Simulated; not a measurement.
Crystal: PdPtAu.

```
Au Pt Pd
1.0
     2.84952    0.00000    0.00000
    -1.42476    2.46775    0.00000
     0.00000    0.00000    6.98638
Au Pt Pd
1 1 1
Direct
  0.33333 0.66667 0.00295
  0.66667 0.33333 0.65909
  0.00000 0.00000 0.33796
```

The cell comes from a database or a generator and needn't be the stable form of this composition.

```yaml
Program: an electronic-structure code
Task: single point
Functional: PBEsol
Potentials_or_basis: built-in PAW
Cutoff: "420 eV (not typed: the program's choice for these potentials)"
k_mesh: 11 × 11 × 4
Occupations: fermi-dirac, width 0.05 eV
Spin: no spin polarisation
```

On this cell: pressure -10.6 GPa; largest force 0.113 eV/Å; band gap on the k mesh none (metal or under the smearing width).

The same run follows on a disturbed copy (atoms moved at random, drawn with an rms of 0.05 Å):

```
Au Pt Pd
1.0
     2.84952    0.00000    0.00000
    -1.42476    2.46775    0.00000
     0.00000    0.00000    6.98638
Au Pt Pd
1 1 1
Direct
  0.34176 0.68215 0.00325
  0.69410 0.34841 0.66083
  0.00370 0.02021 0.34151
```

What changes?

The energy (extrapolated to zero smearing) moves by +2.1 meV/atom; pressure -10.4 GPa; largest force 0.245 eV/Å; band gap on the k mesh none (metal or under the smearing width).

Forces in eV/Å, atoms in the order of the input:
```
Au   0.021  0.010  0.080
Pt  -0.115  0.019  0.144
Pd   0.094 -0.028 -0.224
```

Stress tensor (GPa, compression positive):
```
-10.68  -0.22  -0.28
 -0.22 -10.79   0.11
 -0.28   0.11  -9.78
```

Caveats: the PAW data sets come from PBE, with cores solved anew for the run's functional, which leaves a small shift of forces and pressure.

Time and hardware: of two timed runs behind this (PBEsol single point; inputs of 3 atoms), the shorter needed 4.1 s of wall time and the longer 15 s, on one thread of Intel Xeon at 2.3 GHz. Launch command: `dft run input.yaml --threads 1 --pin off --max-ram 3584MiB --backend cpu --events-out ev --progress --plain --runs-dir out`. The hosts were shared, so the times are rough. The program was a development build.
